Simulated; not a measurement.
# ZnBi3 (Pm-3m): test of the smearing width

How much does the smearing width move the energy of ZnBi3 (Pm-3m)? A script is to give a test of the smearing width; the system is ZnBi3 (Pm-3m).

Computed with an electronic-structure code, driven from Python. Level of theory: DFT PBEsol, plane waves, PAW.

## (1) Starting point

The structure is cubic, space group Pm-3m (No. 221). The conventional cell has a = 4.873 Å, b = 4.873 Å, c = 4.873 Å, α = 90.00°, β = 90.00°, γ = 90.00°. Around Zn (site symmetry m-3m) lie 12 Bi at 3.45 Å. Bi (site symmetry 4/mmm) has 4 Zn at 3.45 Å and 8 Bi at 3.45 Å in its first shell of neighbours.

The script holds or builds the structure itself.

## (2) The script

File znbi3.py:

```python
"""Smearing width test for ZnBi3."""

import dft as az
import matplotlib.pyplot as plt
import numpy as np

params = {
    "xc": "pbesol",
}


def main() -> None:
    vectors = np.array([
        [4.873164, 0.0, 0.0],
        [0.0, 4.873164, 0.0],
        [0.0, 0.0, 4.873164],
    ])
    structure = (
        az.Lattice.of(vectors)
        .atom("Zn", (0.0, 0.0, 0.0))
        .atom("Bi", (0.0, 0.5, 0.5))
        .atom("Bi", (0.5, 0.0, 0.5))
        .atom("Bi", (0.5, 0.5, 0.0))
    )

    calc = (
        structure.calculation()
        .functional(params["xc"])
        .basis(31 * az.Ry)
        .kpoints(5, center="gamma")
    )

    rows = []
    for value in [0.25, 0.15, 0.1, 0.05, 0.025]:
        report = calc.occupations("cold", width=value).run(threads=1).report
        rows.append((value, report["free_energy_ev"] / len(report["lattice"]["sites"]), report["n_iterations"], report["n_kpoints"]))

    print("  width (eV)   F/atom (eV)    iterations      k-points")
    for row in rows:
        print(f"{str(row[0]):>12s}  {row[1]:12.5f}  {row[2]:12d}  {row[3]:12d}")

    # the last row is the reference
    for row in rows[:-1]:
        shift = 1000 * (row[1] - rows[-1][1])
        print(f"{row[0]}: {shift:+.2f} meV/atom" + ("  (within 1 meV)" if abs(shift) < 1 else ""))
    plt.figure(figsize=(4.5, 3))
    plt.plot([str(row[0]) for row in rows], [1000 * (row[1] - rows[-1][1]) for row in rows], "o-")
    plt.xlabel("width (eV)")
    plt.ylabel("F - F(last) (meV/atom)")
    plt.tight_layout()
    plt.savefig("smear.png", dpi=100)


if __name__ == "__main__":
    main()
```

## (3) What the engine is handed

The package turns the script's settings into the engine's input (first run):

```yaml
crystal:
  lattice:
    - [4.873164, 0.0, 0.0]
    - [0.0, 4.873164, 0.0]
    - [0.0, 0.0, 4.873164]
  atoms:
    - { symbol: Zn, position: [0.0, 0.0, 0.0] }
    - { symbol: Bi, position: [0.0, 0.5, 0.5] }
    - { symbol: Bi, position: [0.5, 0.0, 0.5] }
    - { symbol: Bi, position: [0.5, 0.5, 0.0] }
basis:
  ecutwfc: 421.77648681281397
kpoints:
  mp_grid:
    grid: [5, 5, 5]
    shift: [0.0, 0.0, 0.0]
hamiltonian:
  xc: pbesol
scf:
  occupations:
    method: cold
    width: 0.25
```

## (4) Running it

Launch:

```
> python znbi3.py
```

What it wrote:

```text
  width (eV)   F/atom (eV)    iterations      k-points
        0.25  -10001.54055             7            10
        0.15  -10001.53854             7            10
         0.1  -10001.53799             7            10
        0.05  -10001.53804             7            10
       0.025  -10001.53790             7            10
0.25: -2.65 meV/atom
0.15: -0.64 meV/atom  (within 1 meV)
0.1: -0.09 meV/atom  (within 1 meV)
0.05: -0.14 meV/atom  (within 1 meV)
```

Run time: 9.7 s. Hardware: 1 thread of Arm Neoverse V2, shared host; peak memory 0.46 GiB.

## (5) Inputs of later runs

The engine's inputs for some of the other runs:

Run 2, against run 1:

```diff
@@ -22 +22 @@
-    width: 0.25
+    width: 0.15
```

Run 4, against run 1:

```diff
@@ -22 +22 @@
-    width: 0.25
+    width: 0.05
```

Run 5, against run 1:

```diff
@@ -22 +22 @@
-    width: 0.25
+    width: 0.025
```

## (6) Run by run

From the records of these 5 runs:

| run | width (eV) | energy from run 5 (meV/atom) | the same at zero width (meV/atom) | SCF cycles | CPU time (s) |
| --- | --- | --- | --- | --- | --- |
| 1 | 0.25 | -2.65 | -1.71 | 7 | 1.8 |
| 2 | 0.15 | -0.64 | 0.23 | 7 | 1.5 |
| 3 | 0.1 | -0.09 | -0.05 | 7 | 1.5 |
| 4 | 0.05 | -0.14 | -0.10 | 7 | 1.5 |
| 5 | 0.025 | 0.00 | 0.00 | 7 | 1.6 |

Energies are free energies F = E - TS of the smeared occupations. 

## (7) Results

| quantity | value |
| --- | --- |
| runs compared | 5 |
| last run but one, from the last | -0.14 meV/atom |
| within 5 meV/atom of the last run from | 0.25 |

Going from 0.025 to 0.25 eV changes F by -2.7 meV an atom. This scheme is built to cancel the term in the square of the width, but that needs a smooth density of states and a fine mesh, and here a sizeable shift remains. Caveats:
- For a metal this k-point mesh is coarse: on a finer one energies can move by several to tens of meV an atom and pressures by half a GPa or more, differences at one mesh by less.
- The narrowest width needs the finest mesh, so the last row is no converged reference.
- Spin-orbit coupling, which matters for elements this heavy, is left out.
- This cell is a computed structure, which may not be the phase found in nature.
